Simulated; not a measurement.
# KMgH₃: a line through a two-coordinate scan, part 2 of 2

How does the energy of KMgH3 (Pm-3m, No. 221; 5 atoms in the cell) vary with amplitude of mode 14 (1209 cm⁻¹), at amplitude of mode 4 (188 cm⁻¹) = 0.000 Å?

DFT PBEsol, scalar-relativistic, plane waves, PAW.

### Step 6. Grid point (0.000 Å, −0.095 Å)

The input, input.yaml:

```yaml
crystal:
  lattice:
    - [3.9751780491, 0.0, 0.0]
    - [0.0, 3.9751780491, 0.0]
    - [0.0, 0.0, 3.9751780491]
  atoms:
    - { symbol: K, position: [0.0, 4.95355e-05, 0.0] }
    - { symbol: Mg, position: [0.5, 0.5005134554, 0.5] }
    - { symbol: H, position: [0.0, 0.5048485267, 0.5] }
    - { symbol: H, position: [0.5, -0.023998925, 0.5] }
    - { symbol: H, position: [0.5, 0.5048485267, 0.0] }
basis:
  ecutwfc: 520.0
kpoints:
  mp_grid: { grid: [8, 8, 8] }
hamiltonian:
  xc: pbesol
scf:
  occupations: { method: gaussian, width: 0.05 }
output:
  forces: true
  stress: true
  eigenvalues: true
```

Launch:

```sh
dft run input.yaml --threads 1 --pin off --max-ram 2048MiB --backend cpu --events-out ev --progress --plain --runs-dir out
```

Standard output, shortened:

```text
Warning: RAYON_NUM_THREADS=1 ignored (pool sized by the plan → 1); use --threads N
[...]
Pseudopotentials: kind: paw
Pseudopotential: K, paw, valence charge 9, recommended cutoff 420 eV (normal), K.paw
Pseudopotential: Mg, paw, valence charge 10, recommended cutoff 420 eV (normal), Mg.paw
Pseudopotential: H, paw, valence charge 1, recommended cutoff 420 eV (normal), H.paw
Functional definition: PBEsol
[...]
Crystal: 5 atoms, lattice volume = 62.816 Å³
Basis set: ecut = 520 eV, 1743 PW (Γ), exchange–correlation on 60×60×60 points (8 copies of the dense FFT grid, shifted against one another)
Bands: 16, of which v1, the nominal top of the filled ones, is band 11 counted from 1 (10 counted from 0)
Symmetry: 8 space group operations
Space group: P4mm (ITA 99), of the structure as read, at distance tolerance 4.0e-5 Å
k-points: 75 of 512 (time reversal used)
[...]
SCF iter   6: F=-3476.385318 eV  HF=-3476.385318 eV  |F-HF|=6.05e-9  |Δ(HF+E_count)|=   2.57e-8  Δρ=4.37e-6  dr2=8.66e-9  ethr=4.55e-10  ⟨swp⟩=5.6  Hψ=4921  notcnv=0
[...]
SCF converged after 6 iterations
Free energy (F): -3476.385318 eV
[...]
E sigma→0 (E₀):  -3476.385318 eV
Fermi energy:    4.526626 eV
[...]
--- Forces (eV/Å), atoms counted from 1 ---
  atom   1  K      0.00000000    -0.04135503     0.00000000
  atom   2  Mg     0.00000000    -0.27993594     0.00000000
  atom   3  H     -0.00000000    -0.10423798     0.00000000
  atom   4  H     -0.00000000     0.52977399     0.00000000
  atom   5  H      0.00000000    -0.10423798     0.00000000
[...]
--- Stress (GPa, compression-positive) ---
        0.048589      -0.000000       0.000000
       -0.000000       0.449360       0.000000
        0.000000       0.000000       0.048589
  P = ⅓ Tr σ = 0.1822 GPa (1.822 kbar)
--- Band table (eV; the first three rows and the last of 75) ---
  k-point 0: bands = ["-70.4994", "-37.4421", "-37.4410", "-37.4410", "-25.4611", "-8.9884", "-8.9884", "-8.9881", "-2.3449", "2.8371", "2.8430", "9.0663", "9.0975", "9.0975", "11.4353"]
[...]
```

Wall time 4 s (1 thread of Intel Xeon 6975P-C (Granite Rapids), shared host); peak memory 0.46 GiB.

Energy on the map's scale: 27 meV.

### Step 7. The run at (0.000 Å, −0.064 Å)

The input, input.yaml:

```yaml
crystal:
  lattice:
    - [3.9751780491, 0.0, 0.0]
    - [0.0, 3.9751780491, 0.0]
    - [0.0, 0.0, 3.9751780491]
  atoms:
    - { symbol: K, position: [0.0, 3.30236e-05, 0.0] }
    - { symbol: Mg, position: [0.5, 0.5003423036, 0.5] }
    - { symbol: H, position: [0.0, 0.5032323512, 0.5] }
    - { symbol: H, position: [0.5, -0.0159992834, 0.5] }
    - { symbol: H, position: [0.5, 0.5032323512, 0.0] }
basis:
  ecutwfc: 520.0
kpoints:
  mp_grid: { grid: [8, 8, 8] }
hamiltonian:
  xc: pbesol
scf:
  occupations: { method: gaussian, width: 0.05 }
output:
  forces: true
  stress: true
  eigenvalues: true
```

Launch:

```sh
dft run input.yaml --threads 1 --pin off --max-ram 2048MiB --backend cpu --events-out ev --progress --plain --runs-dir out
```

Standard output, shortened:

```text
Warning: RAYON_NUM_THREADS=1 ignored (pool sized by the plan → 1); use --threads N
[...]
Pseudopotentials: kind: paw
Pseudopotential: K, paw, valence charge 9, recommended cutoff 420 eV (normal), K.paw
Pseudopotential: Mg, paw, valence charge 10, recommended cutoff 420 eV (normal), Mg.paw
Pseudopotential: H, paw, valence charge 1, recommended cutoff 420 eV (normal), H.paw
Functional definition: PBEsol
[...]
Crystal: 5 atoms, lattice volume = 62.816 Å³
Basis set: ecut = 520 eV, 1743 PW (Γ), exchange–correlation on 60×60×60 points (8 copies of the dense FFT grid, shifted against one another)
Bands: 16, of which v1, the nominal top of the filled ones, is band 11 counted from 1 (10 counted from 0)
Symmetry: 8 space group operations
Space group: P4mm (ITA 99), of the structure as read, at distance tolerance 4.0e-5 Å
k-points: 75 of 512 (time reversal used)
[...]
SCF iter   6: F=-3476.400538 eV  HF=-3476.400538 eV  |F-HF|=1.21e-8  |Δ(HF+E_count)|=   9.36e-9  Δρ=5.47e-6  dr2=1.40e-8  ethr=4.55e-10  ⟨swp⟩=5.5  Hψ=4878  notcnv=0
[...]
SCF converged after 6 iterations
Free energy (F): -3476.400538 eV
[...]
E sigma→0 (E₀):  -3476.400538 eV
Fermi energy:    4.525099 eV
[...]
--- Forces (eV/Å), atoms counted from 1 ---
  atom   1  K      0.00000000    -0.02759195     0.00000000
  atom   2  Mg     0.00000000    -0.18169367     0.00000000
  atom   3  H     -0.00000000    -0.06957064     0.00000000
  atom   4  H     -0.00000000     0.34843291     0.00000000
  atom   5  H      0.00000000    -0.06957064     0.00000000
[...]
--- Stress (GPa, compression-positive) ---
        0.040792      -0.000000       0.000000
        0.000000       0.218399       0.000000
        0.000000       0.000000       0.040792
  P = ⅓ Tr σ = 0.1000 GPa (1.000 kbar)
--- Band table (eV; the first three rows and the last of 75) ---
  k-point 0: bands = ["-70.5033", "-37.4456", "-37.4452", "-37.4452", "-25.4599", "-8.9872", "-8.9872", "-8.9870", "-2.3437", "2.8367", "2.8393", "9.0833", "9.0972", "9.0972", "11.4353"]
[...]
```

It took 4.5 s on 1 thread of Intel Xeon 6975P-C (Granite Rapids), shared host; peak memory 0.45 GiB.

On the map this point reads 12 meV.

### Step 8. The run at (0.000 Å, −0.032 Å)

The input, input.yaml:

```yaml
crystal:
  lattice:
    - [3.9751780491, 0.0, 0.0]
    - [0.0, 3.9751780491, 0.0]
    - [0.0, 0.0, 3.9751780491]
  atoms:
    - { symbol: K, position: [0.0, 1.65118e-05, 0.0] }
    - { symbol: Mg, position: [0.5, 0.5001711518, 0.5] }
    - { symbol: H, position: [0.0, 0.5016161756, 0.5] }
    - { symbol: H, position: [0.5, -0.0079996417, 0.5] }
    - { symbol: H, position: [0.5, 0.5016161756, 0.0] }
basis:
  ecutwfc: 520.0
kpoints:
  mp_grid: { grid: [8, 8, 8] }
hamiltonian:
  xc: pbesol
scf:
  occupations: { method: gaussian, width: 0.05 }
output:
  forces: true
  stress: true
  eigenvalues: true
```

Launch:

```sh
dft run input.yaml --threads 1 --pin off --max-ram 2048MiB --backend cpu --events-out ev --progress --plain --runs-dir out
```

Standard output, shortened:

```text
Warning: RAYON_NUM_THREADS=1 ignored (pool sized by the plan → 1); use --threads N
[...]
Pseudopotentials: kind: paw
Pseudopotential: K, paw, valence charge 9, recommended cutoff 420 eV (normal), K.paw
Pseudopotential: Mg, paw, valence charge 10, recommended cutoff 420 eV (normal), Mg.paw
Pseudopotential: H, paw, valence charge 1, recommended cutoff 420 eV (normal), H.paw
Functional definition: PBEsol
[...]
Crystal: 5 atoms, lattice volume = 62.816 Å³
Basis set: ecut = 520 eV, 1743 PW (Γ), exchange–correlation on 60×60×60 points (8 copies of the dense FFT grid, shifted against one another)
Bands: 16, of which v1, the nominal top of the filled ones, is band 11 counted from 1 (10 counted from 0)
Symmetry: 8 space group operations
Space group: P4mm (ITA 99), of the structure as read, at distance tolerance 4.0e-5 Å
k-points: 75 of 512 (time reversal used)
[...]
SCF iter   6: F=-3476.409577 eV  HF=-3476.409577 eV  |F-HF|=1.62e-8  |Δ(HF+E_count)|=   3.66e-9  Δρ=6.12e-6  dr2=1.80e-8  ethr=4.55e-10  ⟨swp⟩=5.5  Hψ=4867  notcnv=0
[...]
SCF converged after 6 iterations
Free energy (F): -3476.409577 eV
[...]
E sigma→0 (E₀):  -3476.409577 eV
Fermi energy:    4.524243 eV
[...]
--- Forces (eV/Å), atoms counted from 1 ---
  atom   1  K      0.00000000    -0.01380200     0.00000000
  atom   2  Mg    -0.00000000    -0.08937437     0.00000000
  atom   3  H     -0.00000000    -0.03480912     0.00000000
  atom   4  H     -0.00000000     0.17279808     0.00000000
  atom   5  H      0.00000000    -0.03480912     0.00000000
[...]
--- Stress (GPa, compression-positive) ---
        0.036115      -0.000000       0.000000
       -0.000000       0.080438       0.000000
        0.000000       0.000000       0.036115
  P = ⅓ Tr σ = 0.0509 GPa (0.509 kbar)
--- Band table (eV; the first three rows and the last of 75) ---
  k-point 0: bands = ["-70.5057", "-37.4478", "-37.4477", "-37.4477", "-25.4592", "-8.9864", "-8.9864", "-8.9864", "-2.3430", "2.8365", "2.8372", "9.0936", "9.0971", "9.0971", "11.4353"]
[...]
```

It took 4.4 s on 1 thread of Intel Xeon 6975P-C (Granite Rapids), shared host; peak memory 0.45 GiB.

Energy on the map's scale: 3.0 meV.

### Step 9. What came out

This closing draws on all 2 parts.

| amplitude of mode 14 (1209 cm⁻¹), largest displacement (Å) | step | energy (meV) | slope (meV per Å) | pressure (GPa) | largest force on an atom (eV/Å) |
| --- | --- | --- | --- | --- | --- |
| −0.159 | 3 | 77 | −1002 | 0.45 | 0.92 |
| −0.127 | 4 | 49 | −784 | 0.30 | 0.72 |
| −0.095 | 6 | 27 | −578 | 0.18 | 0.53 |
| −0.064 | 7 | 12 | −380 | 0.10 | 0.35 |
| −0.032 | 8 | 3.0 | −189 | 0.05 | 0.17 |
| 0.000 | – | 0 | 0 | 0.04 | 0.00 |
| 0.032 | – | 3.0 | 189 | 0.05 | 0.17 |
| 0.064 | – | 12 | 380 | 0.10 | 0.35 |
| 0.095 | – | 27 | 578 | 0.18 | 0.53 |
| 0.127 | – | 49 | 784 | 0.30 | 0.72 |
| 0.159 | – | 77 | 1002 | 0.45 | 0.92 |

Energies count from the relaxed high-symmetry cell. Rows without a step come from runs not printed here or follow by symmetry. Slopes come from the forces (and the stress, where the cell changes), not from differences of energies.

```tsv
run	outcome
step 5, run with symmetry.detect false, scf.algorithm direct_min, accuracy high, ecutwfc left out (against step 4)	+0.9 meV/atom
```

**Reading.** The lowest point of the line is at 0.000 Å, 0 meV from the zero. A fit to energies and slopes at the lowest point and its two neighbours puts the minimum at 0.0000 Å, with a curvature of about 5900 meV per Å². The highest point computed, at −0.159 Å, lies 77 meV above the lowest. This is one cut through a surface in two coordinates; it holds the lowest point sampled, which need not be a minimum. A rigid map gives upper bounds: relaxing the other coordinates can only lower a point.
